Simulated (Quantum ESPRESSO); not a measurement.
NdSb under changes of volume

One of the cells (31.188 Å³/atom); the others are scaled copies at fixed shape and fractional positions:

```
Nd Sb
1.0
     0.00000    3.14773    3.14773
     3.14773    0.00000    3.14773
     3.14773    3.14773    0.00000
Nd Sb
1 1
Direct
  0.00000 0.00000 0.00000
  0.50000 0.50000 0.50000
```

```yaml
Program: Quantum ESPRESSO 7.5
Functional: PBE
Potentials_or_basis: SSSP 1.3 efficiency PBE
Cutoff: 748 eV
Density_cutoff: 5987 eV
k_mesh: 7 × 7 × 7
Occupations: fermi-dirac, width 0.05 eV
Spin: collinear spin, ferromagnetic start
Starting_moments: "[3.0, 0.0] μB"
```

| volume (Å³/atom) | energy over the lowest point (meV/atom) | pressure (GPa) | moment (μB per cell) |
| --- | --- | --- | --- |
| 29.915 | 53.99 | 6.1 | 3.05 |
| 30.552 | 32.76 | 4.6 | 3.06 |
| 31.188 | 17.01 | 3.3 | 3.07 |
| 31.825 | ? | ? | ? |
| 32.461 | 0.00 | 1.1 | 3.08 |

**Question.** What does the run at 31.825 Å³/atom give?

**Answer.** Energy over the lowest point 6.26 meV/atom; pressure 2.2 GPa; moment 3.07 μB per cell.

Worked out: A Birch-Murnaghan fit of order 2 (a polynomial in V^(-2/3)) to the other rows has its minimum at 33.14 Å³/atom, just outside them, with B0 = V·E''(V) = 48 GPa. It gives 6.25 meV/atom at 31.825 Å³/atom, against the run's 6.26, and -dE/dV = 2.1 GPa, against 2.2. A straight line through the other rows of the moment, of slope 0.0117 μB per Å³/atom, gives 3.07 μB, against the run's 3.07.

Energies are extrapolated to zero smearing.

Caveats: the magnetic or orbital state may not be the lowest; without U or exact exchange the f levels are misplaced, which can shift volumes.

Timing: 5 timed runs behind this (PBE single point; inputs of 2 atoms) took 3.2 to 4.1 min of wall time each (median 3.2 min), on one thread of Arm Neoverse V1. Launch command: `OMP_NUM_THREADS=1 pw.x -in pw.in > pw.out`. The hosts were shared with other jobs, which can slow a run.
